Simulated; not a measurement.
# C3H5BrSi: a spread of methods and bases

Aim: run C3H5BrSi under a spread of inputs, and see what each costs and gives.

The runs use an electronic-structure code, Gaussian basis; the settings change from run to run.

## 1. The relaxed structure

The structure was relaxed beforehand with PBE0-D4 in a triple-zeta def2 set.

SMILES `C=C1[SiH2]C1Br`, 10 atoms, charge 0, spin multiplicity 1.

Atoms are counted from 1 here; the program's logs count them from 0.

Bond lengths: C1–C2 1.321 Å, C1–H6 1.084 Å, C1–H7 1.088 Å, C2–Si3 1.823 Å, C2–C4 1.493 Å, Si3–C4 1.870 Å, Si3–H8 1.480 Å, Si3–H9 1.477 Å, C4–Br5 1.930 Å, C4–H10 1.088 Å. Angles: C2–C1–H6 121.5°, C2–C1–H7 121.3°, H6–C1–H7 117.2°, C1–C2–Si3 154.0°, C1–C2–C4 136.1°, Si3–C2–C4 67.8°, C2–Si3–C4 47.7°, C2–Si3–H8 122.1°, C2–Si3–H9 118.1°, C4–Si3–H8 118.5°, C4–Si3–H9 119.3°, H8–Si3–H9 114.9°, C2–C4–Si3 64.5°, C2–C4–Br5 119.1°, C2–C4–H10 115.6°, Si3–C4–Br5 125.7°, Si3–C4–H10 116.9°, Br5–C4–H10 108.8°.

## 2. BLYP/cc-pVDZ

Options: coordinates scaled by 1.25.

The input, in.yaml:

```yaml
crystal:
  periodic: [false, false, false]
  atoms:
    - {symbol: C, position_ang: [0.067764, 2.181239, 0.315220]}
    - {symbol: C, position_ang: [0.220956, 0.540903, 0.210385]}
    - {symbol: Si, position_ang: [0.106897, -1.582973, 1.029575]}
    - {symbol: C, position_ang: [0.117409, -0.734076, -1.148018]}
    - {symbol: Br, position_ang: [-1.768026, -0.696618, -2.652279]}
    - {symbol: H, position_ang: [0.118729, 2.822369, 1.508477]}
    - {symbol: H, position_ang: [-0.131772, 2.944302, -0.792136]}
    - {symbol: H, position_ang: [1.605264, -2.484795, 1.632168]}
    - {symbol: H, position_ang: [-1.487113, -2.142097, 1.773632]}
    - {symbol: H, position_ang: [1.253891, -0.912254, -1.873272]}
basis:
  gaussian: {orbitals: cc-pVDZ}
hamiltonian: {xc: {name: BLYP}}
output: {forces: true}
```

Started as:

```bash
dft run in.yaml --threads 4 --pin off --events-out ev --progress --plain --max-ram 10444MiB
```

The program printed (excerpt; [...] marks lines left out):

```text
Functional definition: BLYP
  name "BLYP"
  cite "Becke, Phys. Rev. A 38, 3098 (1988) doi:10.1103/PhysRevA.38.3098"
  cite "Lee, Yang & Parr, Phys. Rev. B 37, 785 (1988) doi:10.1103/PhysRevB.37.785"
[...]
1428 factors; their error is unknown
[...]
mean field -81104.44283114 eV, -2980.5332994785 hartree, gradient 9.4e-6 eV, S^2 0.000000; 0 other end points of the search recorded, 0 dependent functions left out
[...]
reference -81104.44323341 eV, -2980.5333142618 hartree; 36, 36 occupied and 76, 76 virtual orbitals, 1428 factors
Total energy: -81104.44323341 eV, -2980.5333142618 hartree
Atom 0 at     0.067764     2.181239     0.315220 Å, force     0.164161    -2.875715    -0.183782 eV/Å
Atom 1 at     0.220956     0.540903     0.210385 Å, force    -0.874307     2.820657    -1.190958 eV/Å
Atom 2 at     0.106897    -1.582973     1.029575 Å, force    -0.232124     0.986184    -1.266359 eV/Å
Atom 3 at     0.117409    -0.734076    -1.148018 Å, force     1.781476     1.039403     1.432588 eV/Å
Atom 4 at    -1.768026    -0.696618    -2.652279 Å, force     1.775416    -0.044052     1.362239 eV/Å
Atom 5 at     0.118729     2.822369     1.508477 Å, force    -0.112149    -2.133273    -3.649711 eV/Å
Atom 6 at    -0.131772     2.944302    -0.792136 Å, force     0.599235    -2.498467     3.342256 eV/Å
Atom 7 at     1.605264    -2.484795     1.632168 Å, force    -2.134089     1.282757    -0.740490 eV/Å
Atom 8 at    -1.487113    -2.142097     1.773632 Å, force     2.350897     0.803484    -0.994613 eV/Å
Atom 9 at     1.253891    -0.912254    -1.873272 Å, force    -3.318514     0.619023     1.888829 eV/Å
Dipole moment:     0.379194     0.038029     0.585283 e Å
```

Wall time 1.2 s (4 threads of Arm Neoverse V2, shared host).

Largest force 4.229 eV/Å, dipole 3.35 D.

## 3. wB97/STO-3G

Options: atoms shaken by 0.08 Å, a grid of angular degree 47.

The input, in.yaml:

```yaml
crystal:
  periodic: [false, false, false]
  atoms:
    - {symbol: C, position_ang: [0.051042, 1.736891, 0.194961]}
    - {symbol: C, position_ang: [0.123309, 0.416996, 0.111987]}
    - {symbol: Si, position_ang: [0.091349, -1.083536, 0.989610]}
    - {symbol: C, position_ang: [0.179390, -0.564496, -1.007145]}
    - {symbol: Br, position_ang: [-1.511146, -0.521741, -2.250129]}
    - {symbol: H, position_ang: [0.117844, 2.323590, 1.313630]}
    - {symbol: H, position_ang: [-0.146069, 2.304149, -0.555461]}
    - {symbol: H, position_ang: [1.150800, -1.960145, 1.292473]}
    - {symbol: H, position_ang: [-1.255162, -1.743224, 1.363374]}
    - {symbol: H, position_ang: [1.044373, -0.689127, -1.506939]}
basis:
  gaussian: {orbitals: STO-3G, final_grid: {core_spheres: 20, valence_spheres: 16, degree: 47}}
hamiltonian: {xc: {name: wB97}}
```

Same command.

The program printed (excerpt; [...] marks lines left out):

```text
Functional definition: wB97
  name "wB97"
  cite "Chai & Head-Gordon, J. Chem. Phys. 128, 084106 (2008) doi:10.1063/1.2834918"
  cite "Becke, J. Chem. Phys. 107, 8554 (1997) doi:10.1063/1.475007"
[...]
  # The coefficients of nought are those of the uniform gas.
[...]
      + integral(e_c_pw_opposite_spin*poly(b97_u_opposite, 1, cos1, cos2, cos3, cos4))
551 factors; integrals over basis functions are off by at most 5.4e-5 eV
235 factors; integrals over basis functions are off by at most 2.9e-6 eV
[...]
mean field -80219.20029891 eV, -2948.0012364581 hartree, gradient 1.9e-5 eV, S^2 0.000000; 0 other end points of the search recorded, 0 dependent functions left out
reference -80219.20029213 eV, -2948.0012362090 hartree; 36, 36 occupied and 11, 11 virtual orbitals, 551 factors
Total energy: -80219.20029213 eV, -2948.0012362090 hartree
```

Wall time 1 s (4 threads of Arm Neoverse V2, shared host).

## 4. HSE06/def2-TZVPD

This run has unrestricted orbitals, atoms shaken by 0.03 Å, finite nuclei, D3(BJ) dispersion, high accuracy.

The input, in.yaml:

```yaml
crystal:
  periodic: [false, false, false]
  atoms:
    - {symbol: C, position_ang: [0.073146, 1.735452, 0.179135]}
    - {symbol: C, position_ang: [0.151295, 0.449095, 0.137743]}
    - {symbol: Si, position_ang: [0.147198, -1.274655, 0.847019]}
    - {symbol: C, position_ang: [0.096706, -0.604620, -0.934877]}
    - {symbol: Br, position_ang: [-1.407455, -0.566905, -2.087248]}
    - {symbol: H, position_ang: [0.128645, 2.258334, 1.198716]}
    - {symbol: H, position_ang: [-0.052841, 2.395470, -0.644315]}
    - {symbol: H, position_ang: [1.352948, -1.956176, 1.229828]}
    - {symbol: H, position_ang: [-1.169488, -1.732471, 1.421840]}
    - {symbol: H, position_ang: [1.007644, -0.715674, -1.472905]}
basis:
  gaussian: {orbitals: def2-TZVPD, nuclear_model: gaussian}
magnetization: {spin_polarized: true, initial_magnetization: 0}
hamiltonian: {xc: {name: HSE06}, dispersion: d3bj}
accuracy: high
output: {forces: true}
```

The command is unchanged.

The program printed (excerpt; [...] marks lines left out):

```text
Functional definition: HSE06
  name "HSE06"
  cite "Heyd, Scuseria & Ernzerhof, J. Chem. Phys. 118, 8207 (2003) doi:10.1063/1.1564060"
  cite "Krukau, Vydrov, Izmaylov & Scuseria, J. Chem. Phys. 125, 224106 (2006) doi:10.1063/1.2404663"
  cite "Heyd & Scuseria, J. Chem. Phys. 120, 7274 (2004) doi:10.1063/1.1668634"
  cite "Ernzerhof & Perdew, J. Chem. Phys. 109, 3313 (1998) doi:10.1063/1.476928"
  cite "Perdew, Burke & Ernzerhof, Phys. Rev. Lett. 77, 3865 (1996) doi:10.1103/PhysRevLett.77.3865"
  parent pbe
[...]
  # The whole range is PBE's own exchange, as in plane waves. The composition of these papers is wPBEh.
[...]
4103 factors; integrals over basis functions are off by at most 4.9e-9 eV
177 factors; integrals over basis functions are off by at most 2.2e-9 eV
[...]
Atom 0 at     0.073146     1.735452     0.179135 Å, force     0.087099     2.311345     2.922289 eV/Å
Atom 1 at     0.151295     0.449095     0.137743 Å, force     0.420561    -2.660275    -0.250378 eV/Å
Atom 2 at     0.147198    -1.274655     0.847019 Å, force    -1.449348     1.065307    -0.903040 eV/Å
Atom 3 at     0.096706    -0.604620    -0.934877 Å, force    -0.372896     0.260486     1.396863 eV/Å
Atom 4 at    -1.407455    -0.566905    -2.087248 Å, force    -0.361818    -0.141847    -0.397370 eV/Å
Atom 5 at     0.128645     2.258334     1.198716 Å, force    -0.076373    -0.705706    -1.542038 eV/Å
Atom 6 at    -0.052841     2.395470    -0.644315 Å, force    -0.146193     0.295395    -0.885296 eV/Å
Atom 7 at     1.352948    -1.956176     1.229828 Å, force     0.655450    -0.371913     0.365934 eV/Å
Atom 8 at    -1.169488    -1.732471     1.421840 Å, force     0.570138     0.065201    -0.095923 eV/Å
Atom 9 at     1.007644    -0.715674    -1.472905 Å, force     0.673380    -0.117994    -0.611041 eV/Å
Dipole moment:     0.295924    -0.015626     0.340197 e Å
```

It took 40 s on 4 threads of Arm Neoverse V2, shared host; peak memory 2.5 GiB.

Largest force 3.727 eV/Å, dipole 2.17 D, ⟨S²⟩ 0.000.

## 5. B2GP-PLYP/cc-pVDZ

Set apart from the defaults: charge -1, multiplicity 2.

The input, in.yaml:

```yaml
crystal:
  periodic: [false, false, false]
  atoms:
    - {symbol: C, position_ang: [0.054211, 1.744991, 0.252176]}
    - {symbol: C, position_ang: [0.176765, 0.432722, 0.168308]}
    - {symbol: Si, position_ang: [0.085517, -1.266378, 0.823660]}
    - {symbol: C, position_ang: [0.093927, -0.587261, -0.918414]}
    - {symbol: Br, position_ang: [-1.414421, -0.557295, -2.121823]}
    - {symbol: H, position_ang: [0.094983, 2.257895, 1.206781]}
    - {symbol: H, position_ang: [-0.105417, 2.355442, -0.633709]}
    - {symbol: H, position_ang: [1.284211, -1.987836, 1.305734]}
    - {symbol: H, position_ang: [-1.189690, -1.713678, 1.418906]}
    - {symbol: H, position_ang: [1.003113, -0.729804, -1.498618]}
basis:
  gaussian: {orbitals: cc-pVDZ}
total_charge: -1
magnetization: {spin_polarized: true, initial_magnetization: 1}
hamiltonian: {xc: {name: B2GP-PLYP}}
output: {forces: true}
```

Launched as before.

The program printed (excerpt; [...] marks lines left out):

```text
Functional definition: B2GP-PLYP
  name "B2GP-PLYP"
  cite "Karton, Tarnopolsky, Lamère, Schatz & Martin, J. Phys. Chem. A 112, 12868 (2008) doi:10.1021/jp801805p"
  cite "Becke, Phys. Rev. A 38, 3098 (1988) doi:10.1103/PhysRevA.38.3098"
  cite "Lee, Yang & Parr, Phys. Rev. B 37, 785 (1988) doi:10.1103/PhysRevB.37.785"
[...]
1110 factors; integrals over basis functions are off by at most 1.1e-3 eV
[...]
mean field -81080.27083885 eV, -2979.6449951464 hartree, gradient 4.8e-6 eV, S^2 0.772231; 2 other end points of the search recorded, 0 dependent functions left out
17 core orbitals not correlated: weight in the atoms' cores, before any rotation towards them, 1.000 or more for the frozen orbitals, at most 0.000 for the correlated occupied ones
reference -81080.27096164 eV, -2979.6449996587 hartree; 20, 19 occupied and 75, 76 virtual orbitals, 1110 factors
[...]
Atom 0 at     0.054211     1.744991     0.252176 Å, force    -0.296531     3.191791     0.213331 eV/Å
Atom 1 at     0.176765     0.432722     0.168308 Å, force     0.928424    -4.143571    -0.699998 eV/Å
Atom 2 at     0.085517    -1.266378     0.823660 Å, force     0.163857     0.853835    -0.126408 eV/Å
Atom 3 at     0.093927    -0.587261    -0.918414 Å, force     2.003296     0.829372     2.808129 eV/Å
Atom 4 at    -1.414421    -0.557295    -2.121823 Å, force    -2.601029     0.001899    -2.366865 eV/Å
Atom 5 at     0.094983     2.257895     1.206781 Å, force    -0.045685     0.216432     0.254123 eV/Å
Atom 6 at    -0.105417     2.355442    -0.633709 Å, force    -0.032614     0.186544    -0.219171 eV/Å
Atom 7 at     1.284211    -1.987836     1.305734 Å, force     0.167939    -0.283964     0.604202 eV/Å
Atom 8 at    -1.189690    -1.713678     1.418906 Å, force    -0.280832    -0.707888     0.068771 eV/Å
Atom 9 at     1.003113    -0.729804    -1.498618 Å, force    -0.006826    -0.144449    -0.536114 eV/Å
Dipole moment:    -0.122121    -0.294169    -0.400332 e Å
```

It took 14 s on 4 threads of Arm Neoverse V2, shared host; peak memory 0.47 GiB.

Largest force 4.304 eV/Å, ⟨S²⟩ 0.772.

## 6. LC-wPBE/def2-SVP

Changes to in.yaml since step 5:

```diff
@@ -14,6 +14,4 @@
 basis:
-  gaussian: {orbitals: cc-pVDZ}
-total_charge: -1
-magnetization: {spin_polarized: true, initial_magnetization: 1}
-hamiltonian: {xc: {name: B2GP-PLYP}}
+  gaussian: {orbitals: def2-SVP}
+hamiltonian: {xc: {name: LC-wPBE}}
 output: {forces: true}
```

Same command.

The program printed (excerpt; [...] marks lines left out):

```text
Functional definition: LC-wPBE
  name "LC-wPBE"
  cite "Vydrov & Scuseria, J. Chem. Phys. 125, 234109 (2006) doi:10.1063/1.2409292"
  cite "Heyd & Scuseria, J. Chem. Phys. 120, 7274 (2004) doi:10.1063/1.1668634"
  cite "Ernzerhof & Perdew, J. Chem. Phys. 109, 3313 (1998) doi:10.1063/1.476928"
  cite "Perdew, Burke & Ernzerhof, Phys. Rev. Lett. 77, 3865 (1996) doi:10.1103/PhysRevLett.77.3865"
  parent pbe
[...]
1305 factors; their error is unknown
419 factors; integrals over basis functions are off by at most 1.3e-5 eV
[...]
mean field -81086.38534349 eV, -2979.8696990472 hartree, gradient 7.7e-5 eV, S^2 0.000000; 0 other end points of the search recorded, 0 dependent functions left out
[...]
reference -81086.38534350 eV, -2979.8696990475 hartree; 36, 36 occupied and 81, 81 virtual orbitals, 1305 factors
Total energy: -81086.38534350 eV, -2979.8696990475 hartree
Atom 0 at     0.054211     1.744991     0.252176 Å, force     0.027110    -0.075062    -0.027904 eV/Å
Atom 1 at     0.176765     0.432722     0.168308 Å, force    -0.009731     0.005055     0.082399 eV/Å
Atom 2 at     0.085517    -1.266378     0.823660 Å, force     0.008001    -0.063602     0.021954 eV/Å
Atom 3 at     0.093927    -0.587261    -0.918414 Å, force    -0.571762    -0.125607    -0.263535 eV/Å
Atom 4 at    -1.414421    -0.557295    -2.121823 Å, force     0.282213    -0.001383     0.278746 eV/Å
Atom 5 at     0.094983     2.257895     1.206781 Å, force     0.003702     0.148481     0.301760 eV/Å
Atom 6 at    -0.105417     2.355442    -0.633709 Å, force    -0.022725     0.157946    -0.259045 eV/Å
Atom 7 at     1.284211    -1.987836     1.305734 Å, force     0.023701    -0.009518    -0.003643 eV/Å
Atom 8 at    -1.189690    -1.713678     1.418906 Å, force    -0.035548    -0.015704     0.009469 eV/Å
Atom 9 at     1.003113    -0.729804    -1.498618 Å, force     0.295039    -0.020606    -0.140201 eV/Å
Dipole moment:     0.238256    -0.002584     0.332055 e Å
```

It took 1.8 s on 4 threads of Arm Neoverse V2, shared host.

Largest force 0.642 eV/Å, dipole 1.96 D.

(Part 1 of 2 ends here.)
